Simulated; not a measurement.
# LiY3: single points about a listed cell, part 2 of 2

How do energy, forces, pressure and gap of LiY3 change under further strains and shifts, distortions that keep the symmetry? Each case is one self-consistent run.

DFT PBE, scalar-relativistic, plane waves, PAW. Earlier steps stand in the parts before.

## (4) A distortion of lower symmetry

Against the listed cell: strain xx, yy, zz, yz, xz, xy = +1.9, +1.9, -7.1, +0.0, +0.0, +0.0 %; atoms moved by 0.06 Å root mean square, at most 0.10 Å.

Contents of input.yaml:

```yaml
crystal:
  lattice:
    - [-2.4117878596, 2.4117878596, 4.9475990841]
    - [2.4117878596, -2.4117878596, 4.9475990841]
    - [2.4117878596, 2.4117878596, -4.9475990841]
  atoms:
    - { symbol: Li, position: [-0.0096358105, -0.0096358105, 0.0] }
    - { symbol: "Y", position: [0.7524952118, 0.2524952118, 0.5] }
    - { symbol: "Y", position: [0.2524952118, 0.7524952118, 0.5] }
    - { symbol: "Y", position: [0.5046453869, 0.5046453869, 0.0] }
basis:
  ecutwfc: 420
kpoints:
  mp_grid: { grid: [12, 12, 12] }
hamiltonian:
  xc: pbe
scf:
  occupations: { method: gaussian, width: 0.1 }
output:
  forces: true
  stress: true
  eigenvalues: true
```

Command:

```console
$ dft run input.yaml --threads 1 --pin off --max-ram 1331MiB --backend cpu --events-out ev --progress --plain --runs-dir out
```

The log of the run:

```text
Warning: RAYON_NUM_THREADS=1 ignored (pool sized by the plan → 1); use --threads N
Engine: dft, x86_64-unknown-linux-gnu
Pseudopotentials: kind: paw
Pseudopotential: Li, paw, valence charge 3, recommended cutoff 420 eV (normal), Li.paw
Pseudopotential: Y, paw, valence charge 11, recommended cutoff 420 eV (normal), Y.paw
Functional definition: PBE
  parameter kappa = 0.804
  parameter beta = 0.06672455060314922
  exchange = pbe_x(kappa = kappa, mu = beta*pi^2/3)
  correlation = pbe_c(beta = beta)
Crystal: 4 atoms, lattice volume = 115.115 Å³
Basis set: ecut = 420 eV, 2205 PW (Γ), exchange–correlation on 90×90×90 points (8 copies of the dense FFT grid, shifted against one another)
Bands: 22, of which v1, the nominal top of the filled ones, is band 18 counted from 1 (17 counted from 0)
Symmetry: 8 space group operations
Space group: I4mm (ITA 107), of the structure as read, at distance tolerance 4.9e-5 Å
k-points: 163 of 1728 (time reversal used)
Non-local potential: Li, projectors of the file, l = 0: 3, l = 1: 2, l = 2: 1
Non-local potential: Y, projectors of the file, l = 0: 3, l = 1: 2, l = 2: 2, l = 3: 1
PAW form: soft (Blöchl's): semilocal exchange-correlation on the pseudo side does not see the compensation charge
PAW one-centre angular grid: Li, 110 points (default); XC on 64 Gauss nodes
PAW one-centre angular grid: Y, 590 points (default); XC on 64 Gauss nodes
Initial density: superposition of atomic densities (neutral atoms: chi_scale 0, normalization atom), corrected by the library's trained network
Initial wavefunctions: pseudopotential atomic-orbital guess
Functional: x = pbe(κ = 0.804, μ = 0.2195149727645171), c = pbe(β = 0.06672455060314922)
SCF iter   1: F=—  HF=-11749.893539 eV  |F-HF|=—  |Δ(HF+E_count)|=         —  Δρ=2.11e-3  dr2=9.46e-3  ethr=1.77e-3  ⟨swp⟩=4.4  Hψ=15003  notcnv=0
preconditioner: auto → Kerker (q_TF=auto, 2.248 Å⁻¹)  [metal: Δε(μ)=0.002 eV  Ē_g=1.916 eV  σ=0.100 eV  W_gap=0.01  n_scr=22 (ndim 8)  ℏωp=10.9 eV  f_vac=0.000  D(μ)=7.42/eV (n_scr^D=68)]
SCF iter   2: F=—  HF=-11749.891342 eV  |F-HF|=—  |Δ(HF+E_count)|=   2.20e-3  Δρ=1.32e-3  dr2=3.94e-3  ethr=2.63e-5  ⟨swp⟩=1.5  Hψ=5961  notcnv=0
SCF iter   3: F=—  HF=-11749.890703 eV  |F-HF|=—  |Δ(HF+E_count)|=   6.39e-4  Δρ=2.32e-4  dr2=6.64e-5  ethr=1.09e-5  ⟨swp⟩=2.0  Hψ=4450  notcnv=0
SCF iter   4: F=—  HF=-11749.890666 eV  |F-HF|=—  |Δ(HF+E_count)|=   3.68e-5  Δρ=7.76e-5  dr2=1.15e-5  ethr=1.84e-7  ⟨swp⟩=2.1  Hψ=5834  notcnv=0
SCF iter   5: F=—  HF=-11749.890665 eV  |F-HF|=—  |Δ(HF+E_count)|=   1.63e-6  Δρ=2.49e-5  dr2=7.12e-7  ethr=3.21e-8  ⟨swp⟩=2.0  Hψ=4455  notcnv=0
SCF iter   6: F=-11749.890665 eV  HF=-11749.890665 eV  |F-HF|=1.34e-8  |Δ(HF+E_count)|=   5.28e-8  Δρ=8.01e-6  dr2=5.46e-8  ethr=2.78e-10  ⟨swp⟩=5.2  Hψ=14852  notcnv=0
SCF 1 converged in 6 iterations: F = -11749.890665 eV  dr2 = 5.46e-8
SCF converged after 6 iterations
Free energy (F): -11749.890665 eV
Harris-Foulkes:  -11749.890665 eV  (|F-HF|=1.34e-8)
Internal energy: -11749.853484 eV  (E = F + TS)
E sigma→0 (E₀):  -11749.872074 eV
Entropy (-TS):   -0.037180 eV (-9.295 meV/atom)
Fermi energy:    8.182127 eV
--- Per-component energies (eV) ---
  E_band       = -471.215316
  E_kinetic    = 937.181978
  E_local      = -2091.193253  (includes V_loc(G=0)·N_el)
  E_nonlocal   = 118.291946
  E_hartree    = 673.269203
  E_xc         = -529.320573
  E_vxc        = -609.221430  (∫ρ·V_xc dr)
  E_paw        = -8497.365656  (= ΣΔE_a)
  E_vpaw       = -172.807512  (= ΣTr[D̂ρ^β])
  E_aug_tail   = 0.000020  (compensation charges beyond the density's cutoff)
  E_ewald      = -2360.717149
  E_smearing   = -0.037180  (= −TS)
  E_closure    = -0.000000  (closes the sum)
  Σ components = -11749.890665   (vs F -11749.890665, Δ=0.00e0)
--- Forces (eV/Å), atoms counted from 1 ---
  atom   1  Li    -0.00000000     0.00000000     0.18262739
  atom   2  Y      0.00000000     0.00000000    -0.01172763
  atom   3  Y     -0.00000000     0.00000000    -0.01172763
  atom   4  Y     -0.00000000     0.00000000    -0.15917988
  max |Σ_I F_I| component: 7.75e-6 eV/Å
--- Stress (GPa, compression-positive) ---
        1.105138       0.000000       0.000000
        0.000000       1.105138       0.000000
        0.000000       0.000000       1.286112
  P = ⅓ Tr σ = 1.1655 GPa (11.655 kbar)
--- Band table (eV; the first three rows and the last of 163) ---
  k-point 0: bands = ["-37.3540", "-34.4748", "-34.3672", "-34.3628", "-14.7125", "-14.6397", "-14.6397", "-14.4548", "-14.4548", "-14.3789", "-14.1856", "-14.1856", "-14.1674", "3.7203", "6.8769", "7.1075", "7.8531", "8.2724", "8.2724", "8.8210", "9.2299", "9.2299"]
  k-point 1: bands = ["-37.3540", "-34.4714", "-34.3699", "-34.3635", "-14.7222", "-14.6276", "-14.6103", "-14.4834", "-14.4582", "-14.3539", "-14.2166", "-14.1829", "-14.1705", "3.8373", "6.9664", "7.1988", "7.8422", "8.1827", "8.2863", "8.9182", "9.0621", "9.2157"]
  k-point 2: bands = ["-37.3539", "-34.4617", "-34.3771", "-34.3658", "-14.7455", "-14.5961", "-14.5362", "-14.5254", "-14.4720", "-14.3139", "-14.2955", "-14.1807", "-14.1765", "4.1748", "7.2152", "7.4598", "7.6016", "8.2004", "8.3348", "8.6172", "9.1867", "9.1877"]
  k-point 162: bands = ["-37.3539", "-34.4472", "-34.3908", "-34.3674", "-14.7200", "-14.7200", "-14.4901", "-14.4107", "-14.3693", "-14.3318", "-14.3318", "-14.2249", "-14.2249", "5.1248", "5.8451", "6.4564", "7.5324", "7.8893", "7.8893", "8.2112", "9.9540", "10.3046"]
```

It took 50 s on 1 thread of an x86-64 CPU, shared host; peak memory 0.63 GiB.

## (5) A distortion that keeps the symmetry

Against the listed cell: strain xx, yy, zz, yz, xz, xy = -0.7, -0.7, +0.8, +0.0, +0.0, +0.0 %.

Contents of input.yaml:

```yaml
crystal:
  lattice:
    - [-2.3502409196, 2.3502409196, 5.3684038811]
    - [2.3502409196, -2.3502409196, 5.3684038811]
    - [2.3502409196, 2.3502409196, -5.3684038811]
  atoms:
    - { symbol: Li, position: [0.0, 0.0, 0.0] }
    - { symbol: "Y", position: [0.75, 0.25, 0.5] }
    - { symbol: "Y", position: [0.25, 0.75, 0.5] }
    - { symbol: "Y", position: [0.5, 0.5, 0.0] }
basis:
  ecutwfc: 420
kpoints:
  mp_grid: { grid: [12, 12, 12] }
hamiltonian:
  xc: pbe
scf:
  occupations: { method: gaussian, width: 0.1 }
output:
  forces: true
  stress: true
  eigenvalues: true
```

Command:

```console
$ dft run input.yaml --threads 1 --pin off --max-ram 1331MiB --backend cpu --events-out ev --progress --plain --runs-dir out
```

The log of the run:

```text
Warning: RAYON_NUM_THREADS=1 ignored (pool sized by the plan → 1); use --threads N
[... 9 set-up lines as earlier in the session ...]
Crystal: 4 atoms, lattice volume = 118.612 Å³
Basis set: ecut = 420 eV, 2337 PW (Γ), exchange–correlation on 90×90×90 points (8 copies of the dense FFT grid, shifted against one another)
Bands: 22, of which v1, the nominal top of the filled ones, is band 18 counted from 1 (17 counted from 0)
[... 1 set-up line as earlier in the session ...]
Space group: I4/mmm (ITA 139), of the structure as read, at distance tolerance 4.9e-5 Å
k-points: 163 of 1728
[... 8 set-up lines as earlier in the session ...]
SCF iter   1: F=—  HF=-11749.933311 eV  |F-HF|=—  |Δ(HF+E_count)|=         —  Δρ=3.38e-3  dr2=4.58e-2  ethr=1.77e-3  ⟨swp⟩=4.3  Hψ=14982  notcnv=0
preconditioner: auto → Kerker (q_TF=auto, 2.237 Å⁻¹)  [metal: Δε(μ)=0.003 eV  Ē_g=1.899 eV  σ=0.100 eV  W_gap=0.02  n_scr=30 (ndim 8)  ℏωp=10.8 eV  f_vac=0.000  D(μ)=6.04/eV (n_scr^D=52)]
SCF iter   2: F=—  HF=-11749.926590 eV  |F-HF|=—  |Δ(HF+E_count)|=   6.72e-3  Δρ=2.05e-3  dr2=1.50e-2  ethr=1.27e-4  ⟨swp⟩=1.0  Hψ=4891  notcnv=0
SCF iter   3: F=—  HF=-11749.923835 eV  |F-HF|=—  |Δ(HF+E_count)|=   2.76e-3  Δρ=4.39e-4  dr2=5.23e-4  ethr=4.17e-5  ⟨swp⟩=2.0  Hψ=4378  notcnv=0
SCF iter   4: F=—  HF=-11749.923720 eV  |F-HF|=—  |Δ(HF+E_count)|=   1.15e-4  Δρ=1.42e-4  dr2=4.24e-5  ethr=1.45e-6  ⟨swp⟩=2.0  Hψ=4341  notcnv=0
SCF iter   5: F=—  HF=-11749.923693 eV  |F-HF|=—  |Δ(HF+E_count)|=   2.67e-5  Δρ=3.91e-5  dr2=3.14e-6  ethr=1.18e-7  ⟨swp⟩=2.1  Hψ=4343  notcnv=0
SCF iter   6: F=-11749.923693 eV  HF=-11749.923693 eV  |F-HF|=5.39e-9  |Δ(HF+E_count)|=   6.12e-7  Δρ=7.65e-6  dr2=7.32e-8  ethr=2.78e-10  ⟨swp⟩=4.3  Hψ=15550  notcnv=0
SCF 1 converged in 6 iterations: F = -11749.923693 eV  dr2 = 7.32e-8
SCF converged after 6 iterations
Free energy (F): -11749.923693 eV
Harris-Foulkes:  -11749.923693 eV  (|F-HF|=5.39e-9)
Internal energy: -11749.892483 eV  (E = F + TS)
E sigma→0 (E₀):  -11749.908088 eV
Entropy (-TS):   -0.031209 eV (-7.802 meV/atom)
Fermi energy:    7.916387 eV
--- Per-component energies (eV) ---
  E_band       = -483.975099
  E_kinetic    = 935.310680
  E_local      = -2130.366766  (includes V_loc(G=0)·N_el)
  E_nonlocal   = 117.846896
  E_hartree    = 687.078304
  E_xc         = -528.643490
  E_vxc        = -608.286363  (∫ρ·V_xc dr)
  E_paw        = -8497.240410  (= ΣΔE_a)
  E_vpaw       = -172.639388  (= ΣTr[D̂ρ^β])
  E_aug_tail   = 0.000025  (compensation charges beyond the density's cutoff)
  E_ewald      = -2333.877723
  E_smearing   = -0.031209  (= −TS)
  E_closure    = 0.000000  (closes the sum)
  Σ components = -11749.923693   (vs F -11749.923693, Δ=0.00e0)
--- Forces (eV/Å), atoms counted from 1 ---
  atom   1  Li     0.00000000     0.00000000     0.00000000
  atom   2  Y      0.00000000     0.00000000     0.00000000
  atom   3  Y      0.00000000    -0.00000000     0.00000000
  atom   4  Y      0.00000000     0.00000000     0.00000000
  max |Σ_I F_I| component: 8.67e-19 eV/Å
--- Stress (GPa, compression-positive) ---
        0.376715       0.000000       0.000000
        0.000000       0.376715       0.000000
        0.000000       0.000000      -0.070726
  P = ⅓ Tr σ = 0.2276 GPa (2.276 kbar)
--- Band table (eV; the first three rows and the last of 163) ---
  k-point 0: bands = ["-37.8265", "-34.9206", "-34.7666", "-34.6666", "-15.0440", "-15.0079", "-15.0079", "-14.9344", "-14.9344", "-14.6436", "-14.5844", "-14.4882", "-14.4882", "3.4675", "6.5300", "6.6732", "7.6594", "8.1411", "8.1411", "8.4167", "8.9641", "9.1373"]
  k-point 1: bands = ["-37.8265", "-34.9199", "-34.7636", "-34.6701", "-15.0597", "-14.9901", "-14.9718", "-14.9411", "-14.9355", "-14.6417", "-14.5874", "-14.5299", "-14.4850", "3.5897", "6.6311", "6.7735", "7.6970", "7.9817", "8.0762", "8.6067", "8.7873", "8.9210"]
  k-point 2: bands = ["-37.8264", "-34.9183", "-34.7553", "-34.6798", "-15.0881", "-14.9590", "-14.9544", "-14.9390", "-14.8718", "-14.6421", "-14.6370", "-14.5971", "-14.4766", "3.9411", "6.9019", "7.0612", "7.4569", "7.9815", "8.0400", "8.4214", "8.5163", "9.0057"]
  k-point 162: bands = ["-37.8265", "-34.9137", "-34.7738", "-34.6666", "-15.0774", "-15.0774", "-14.8567", "-14.8552", "-14.8552", "-14.7834", "-14.6403", "-14.4962", "-14.4962", "4.6727", "5.3033", "6.1992", "7.4366", "7.6709", "7.6709", "7.8477", "9.0418", "10.2188"]
```

Run time: 39 s. Hardware: 1 thread of an x86-64 CPU, shared host; peak memory 0.64 GiB.

## (6) Results

What follows sums up all 2 parts.

| step | case | energy (meV/atom) | pressure (GPa) | largest force (eV/Å) | gap on the mesh (eV) |
| --- | --- | --- | --- | --- | --- |
| 2 | a change within a subgroup | +0.0 | 0.8 | 0.51 | 0.00 |
| 3 | a change within the space group | -32.3 | -1.9 | 0.00 | 0.00 |
| 4 | a distortion of lower symmetry | -37.0 | 1.2 | 0.18 | 0.00 |
| 5 | a distortion that keeps the symmetry | -46.0 | 0.2 | 0.00 | 0.00 |

Energies are counted from step 2, with the smearing taken to zero. A gap of 0.00 means none on the mesh at this level.

Among the distorted cells of the listed formula and level the largest force, 0.51 eV/Å, comes in step 2, shared by 2 atoms. The pressure is 1.2 GPa in the smallest cell and -1.9 GPa in the largest; between them shape and moved atoms count too. The distorted cells of the listed formula and level show no gap on the mesh.
